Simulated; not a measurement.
# BF2H3O4Si: one molecule under many settings, part 2 of 2

Gaussian basis; the settings change from run to run. The steps go on from the part before.

## Step 7: BLYP/def2-TZVPP

This run has atoms shaken by 0.15 Å, D3(BJ) dispersion.

in.yaml reads:

```yaml
crystal:
  periodic: [false, false, false]
  atoms:
    - {symbol: O, position_ang: [1.089000, -2.044795, -0.066087]}
    - {symbol: Si, position_ang: [0.220224, -0.503039, 0.331287]}
    - {symbol: O, position_ang: [1.279992, 0.144385, 1.384809]}
    - {symbol: O, position_ang: [-1.123261, -0.771044, 0.772222]}
    - {symbol: O, position_ang: [-0.151516, 0.070179, -0.933154]}
    - {symbol: B, position_ang: [-0.421222, 1.488327, -1.545643]}
    - {symbol: F, position_ang: [-0.258019, 2.207218, -0.711377]}
    - {symbol: F, position_ang: [-0.578419, 1.765239, -2.481207]}
    - {symbol: H, position_ang: [0.799880, -2.554681, -0.640758]}
    - {symbol: H, position_ang: [0.709058, 1.078574, 1.483922]}
    - {symbol: H, position_ang: [-1.250265, -1.322760, 1.770755]}
basis:
  gaussian: {orbitals: def2-TZVPP}
hamiltonian: {xc: {name: BLYP}, dispersion: d3bj}
```

Command:

```bash
> dft run in.yaml --threads 4 --pin off --events-out ev --progress --plain --max-ram 11315MiB
```

The log of the run:

```text
Functional definition: BLYP
  name "BLYP"
  cite "Becke, Phys. Rev. A 38, 3098 (1988) doi:10.1103/PhysRevA.38.3098"
  cite "Lee, Yang & Parr, Phys. Rev. B 37, 785 (1988) doi:10.1103/PhysRevB.37.785"
  parameter beta = 0.0042
  parameter a = 0.04918
  parameter b = 0.132
  parameter c = 0.2533
  parameter d = 0.349
  exchange = b88_x(beta = beta)
  correlation = lyp_c(a = a, b = b, c = c, d = d)
1550 factors; their error is unknown
mean field evaluation 1: about -22198.3630 eV, gradient 1.4e2 eV
mean field evaluation 2: about -21969.5444 eV, gradient 3.0e2 eV
mean field evaluation 4: about -22226.6729 eV, gradient 2.4e1 eV
mean field evaluation 8: about -22227.6155 eV, gradient 7.7e-1 eV
mean field evaluation 16: about -22227.5934 eV, gradient 3.7e-3 eV
mean field -22227.59340744 eV, -816.8489913196 hartree, gradient 7.6e-5 eV, S^2 0.000000; 0 other end points of the search recorded, 0 dependent functions left out
reference -22227.59378307 eV, -816.8490051235 hartree; 36, 36 occupied and 265, 265 virtual orbitals, 1550 factors
Total energy: -22228.08661490 eV, -816.8671163592 hartree
```

It took 3.9 s on 4 threads of Arm Neoverse V1, shared host; peak memory 0.46 GiB.

## Step 8: LC-wPBE/STO-3G

Set apart from the defaults: charge +1, multiplicity 2.

in.yaml reads:

```yaml
crystal:
  periodic: [false, false, false]
  atoms:
    - {symbol: O, position_ang: [1.089029, -1.930216, 0.043075]}
    - {symbol: Si, position_ang: [0.223997, -0.598022, 0.354197]}
    - {symbol: O, position_ang: [1.192603, 0.292333, 1.301601]}
    - {symbol: O, position_ang: [-1.241950, -0.897823, 1.000348]}
    - {symbol: O, position_ang: [-0.146763, 0.167592, -1.055812]}
    - {symbol: B, position_ang: [-0.385738, 1.442948, -1.375689]}
    - {symbol: F, position_ang: [-0.305756, 2.418051, -0.471062]}
    - {symbol: F, position_ang: [-0.704244, 1.787192, -2.607387]}
    - {symbol: H, position_ang: [0.700312, -2.594000, -0.527070]}
    - {symbol: H, position_ang: [0.910757, 1.185967, 1.503760]}
    - {symbol: H, position_ang: [-1.266949, -1.331122, 1.854641]}
basis:
  gaussian: {orbitals: STO-3G}
total_charge: 1
magnetization: {spin_polarized: true, initial_magnetization: 1}
hamiltonian: {xc: {name: LC-wPBE}}
output: {forces: true}
```

Same command.

The log of the run, shortened:

```text
Functional definition: LC-wPBE
  name "LC-wPBE"
  cite "Vydrov & Scuseria, J. Chem. Phys. 125, 234109 (2006) doi:10.1063/1.2409292"
  cite "Heyd & Scuseria, J. Chem. Phys. 120, 7274 (2004) doi:10.1063/1.1668634"
  cite "Ernzerhof & Perdew, J. Chem. Phys. 109, 3313 (1998) doi:10.1063/1.476928"
  cite "Perdew, Burke & Ernzerhof, Phys. Rev. Lett. 77, 3865 (1996) doi:10.1103/PhysRevLett.77.3865"
  parent pbe
[...]
642 factors; integrals over basis functions are off by at most 7.5e-5 eV
235 factors; integrals over basis functions are off by at most 1.1e-6 eV
[...]
mean field -21917.63344951 eV, -805.4581729638 hartree, gradient 8.3e-7 eV, S^2 0.755593; 6 other end points of the search recorded, 0 dependent functions left out
[...]
reference -21917.63344951 eV, -805.4581729640 hartree; 36, 35 occupied and 11, 12 virtual orbitals, 642 factors
[...]
Atom 1 at     0.223997    -0.598022     0.354197 Å, force    -0.987840     1.089613    -2.276432 eV/Å
Atom 2 at     1.192603     0.292333     1.301601 Å, force     2.031223    -2.203397     0.440806 eV/Å
Atom 3 at    -1.241950    -0.897823     1.000348 Å, force    -0.929897     0.962961    -2.039110 eV/Å
Atom 4 at    -0.146763     0.167592    -1.055812 Å, force     0.605109    -2.133093     1.005040 eV/Å
Atom 5 at    -0.385738     1.442948    -1.375689 Å, force    -0.659219     2.736695    -1.215962 eV/Å
Atom 6 at    -0.305756     2.418051    -0.471062 Å, force     0.187117    -0.301768     0.543888 eV/Å
Atom 7 at    -0.704244     1.787192    -2.607387 Å, force     0.025878    -0.387520    -0.073906 eV/Å
Atom 8 at     0.700312    -2.594000    -0.527070 Å, force    -1.203572    -2.097668    -1.979971 eV/Å
Atom 9 at     0.910757     1.185967     1.503760 Å, force    -0.944109     2.992034     0.676100 eV/Å
Atom 10 at    -1.266949    -1.331122     1.854641 Å, force    -0.175216    -1.427631     2.923686 eV/Å
Dipole moment:    -0.009270    -0.829002     0.884239 e Å
```

It took 6.5 s on 4 threads of Arm Neoverse V1, shared host.

Largest force 3.258 eV/Å, ⟨S²⟩ 0.756.

## Step 9: rPW86-PBE/def2-mTZVP

Set apart from the defaults: unrestricted orbitals, density fitting with cc-pVTZ-jkfit, D3(BJ) with three-body dispersion, high accuracy.

in.yaml: that of step 8 with these lines changed.

```diff
@@ -15,6 +15,5 @@
 basis:
-  gaussian: {orbitals: STO-3G}
-total_charge: 1
-magnetization: {spin_polarized: true, initial_magnetization: 1}
-hamiltonian: {xc: {name: LC-wPBE}}
-output: {forces: true}
+  gaussian: {orbitals: def2-mTZVP, fitting: {mean_field: cc-pVTZ-jkfit}}
+magnetization: {spin_polarized: true, initial_magnetization: 0}
+hamiltonian: {xc: {name: rPW86-PBE}, dispersion: d3bjatm}
+accuracy: high
```

Same command.

The log of the run:

```text
Functional definition: rPW86-PBE
  name "rPW86-PBE"
  cite "Murray, Lee & Langreth, J. Chem. Theory Comput. 5, 2754 (2009) doi:10.1021/ct900365q"
  cite "Perdew, Burke & Ernzerhof, Phys. Rev. Lett. 77, 3865 (1996) doi:10.1103/PhysRevLett.77.3865"
  parent pbe
  exchange = rpw86_x
  correlation = pbe_c
764 factors; integrals over basis functions are off by at most 2.2e-1 eV
mean field evaluation 1: about -22248.9289 eV, gradient 9.2e1 eV
mean field evaluation 2: about -22176.5985 eV, gradient 1.7e2 eV
mean field evaluation 4: about -22273.0936 eV, gradient 1.2e1 eV
mean field evaluation 8: about -22273.4661 eV, gradient 4.7e-2 eV
mean field evaluation 16: about -22273.4649 eV, gradient 3.3e-5 eV
mean field -22273.46486792 eV, -818.5347363995 hartree, gradient 3.9e-8 eV, S^2 0.000000; 0 other end points of the search recorded, 0 dependent functions left out
reference -22273.46488409 eV, -818.5347369935 hartree; 36, 36 occupied and 148, 148 virtual orbitals, 764 factors
Total energy: -22273.69207316 eV, -818.5430860378 hartree
```

Wall time 26 s (4 threads of Arm Neoverse V1, shared host); peak memory 0.77 GiB.

⟨S²⟩ 0.000.

## Step 10: wB97M-V/def2-mTZVPP

Set apart from the defaults: atoms shaken by 0.15 Å.

in.yaml reads:

```yaml
crystal:
  periodic: [false, false, false]
  atoms:
    - {symbol: O, position_ang: [1.364087, -1.843806, -0.115386]}
    - {symbol: Si, position_ang: [0.182162, -0.592266, 0.469250]}
    - {symbol: O, position_ang: [1.408216, 0.418467, 1.451767]}
    - {symbol: O, position_ang: [-1.382944, -0.760937, 1.252826]}
    - {symbol: O, position_ang: [-0.097055, 0.251955, -1.255805]}
    - {symbol: B, position_ang: [-0.466016, 1.361076, -1.063854]}
    - {symbol: F, position_ang: [-0.379940, 2.330489, -0.353165]}
    - {symbol: F, position_ang: [-0.757951, 1.669065, -2.553912]}
    - {symbol: H, position_ang: [0.679809, -2.321758, -0.607485]}
    - {symbol: H, position_ang: [0.874014, 1.158789, 1.435199]}
    - {symbol: H, position_ang: [-1.225121, -1.449140, 1.720785]}
basis:
  gaussian: {orbitals: def2-mTZVPP}
hamiltonian: {xc: {name: wB97M-V}}
```

Launched as before.

The log of the run, shortened:

```text
Functional definition: wB97M-V
  name "wB97M-V"
  cite "Mardirossian & Head-Gordon, J. Chem. Phys. 144, 214110 (2016) doi:10.1063/1.4952647"
  cite "Becke, J. Chem. Phys. 107, 8554 (1997) doi:10.1063/1.475007"
  cite "Vydrov & Van Voorhis, J. Chem. Phys. 133, 244103 (2010) doi:10.1063/1.3521275"
  # Of w^i u^j: cxij and so on, Table III.
[...]
  gx(w, u) = 1 - cx + cx01*u + cx10*w
  gss(w, u) = css00 + css04*u^4 + css10*w + css20*w^2 + css43*w^4*u^3
  gos(w, u) = cos00 + cos10*w + (cos20 + cos21*u)*w^2 + (cos60 + cos61*u)*w^6
[...]
      + integral(e_c_pw_mod_opposite_spin*gos(b97_w_opposite, b97_u_opposite)) + vv10(b, c)
1500 factors; their error is unknown
506 factors; integrals over basis functions are off by at most 6.3e-6 eV
[...]
mean field -22231.09892725 eV, -816.9778167963 hartree, gradient 1.7e-5 eV, S^2 0.000000; 0 other end points of the search recorded, 0 dependent functions left out
reference -22231.09897829 eV, -816.9778186719 hartree; 36, 36 occupied and 169, 169 virtual orbitals, 1500 factors
Total energy: -22231.09897829 eV, -816.9778186719 hartree
```

It took 14 s on 4 threads of Arm Neoverse V1, shared host; peak memory 0.7 GiB.

## Step 11: The runs in one table

| level | charge | multiplicity | geometry | functions | energy (eV) | time |
| --- | --- | --- | --- | --- | --- | --- |
| B2GP-PLYP/cc-pVDZ | 0 | 1 | scaled | 131 | -22211.320 | 2.6 s |
| B3LYP5/cc-pVTZ-DK | 0 | 1 | relaxed | 286 | -22261.640 | 8.5 s |
| PBEsol/6-31++G** | 1 | 2 | relaxed | 174 | -22144.881 | 17 s |
| BLYP/6-31G | 0 | 1 | relaxed | 82 | -22224.740 | 1 s |
| r2SCAN/cc-pVTZ | 0 | 1 | shaken, point charge | 286 | -22231.197 | 7.5 s |
| BLYP/def2-TZVPP | 0 | 1 | shaken | 301 | -22228.087 | 3.9 s |
| LC-wPBE/STO-3G | 1 | 2 | relaxed | 47 | -21917.633 | 6.5 s |
| rPW86-PBE/def2-mTZVP | 0 | 1 | relaxed | 184 | -22273.692 | 26 s |
| wB97M-V/def2-mTZVPP | 0 | 1 | shaken | 205 | -22231.099 | 14 s |

## Step 12: Outcome

What follows sums up all 2 parts.

| quantity | value |
| --- | --- |
| runs | 9 |
| quickest | BLYP/6-31G, 1 s |
| slowest | rPW86-PBE/def2-mTZVP, 26 s |
| spread of total energies, same state and geometry | 49.0 eV |

**Reading.** Run time spans a factor of 26, from BLYP/6-31G to rPW86-PBE/def2-mTZVP. The jobs differ in tasks and options as well as level. The totals spread over 49 eV; they can't be compared across methods or bases. Some of these runs are scalar-relativistic and others not, which shifts the totals of all-electron atoms past neon by several eV an atom and more; core potentials, where a basis has them, take the core out of the total altogether. At the PBE0-D4/def2-TZVP geometry and in the same state, the sound runs without point charges leave forces up to 0.42 eV/Å (B3LYP5/cc-pVTZ-DK).
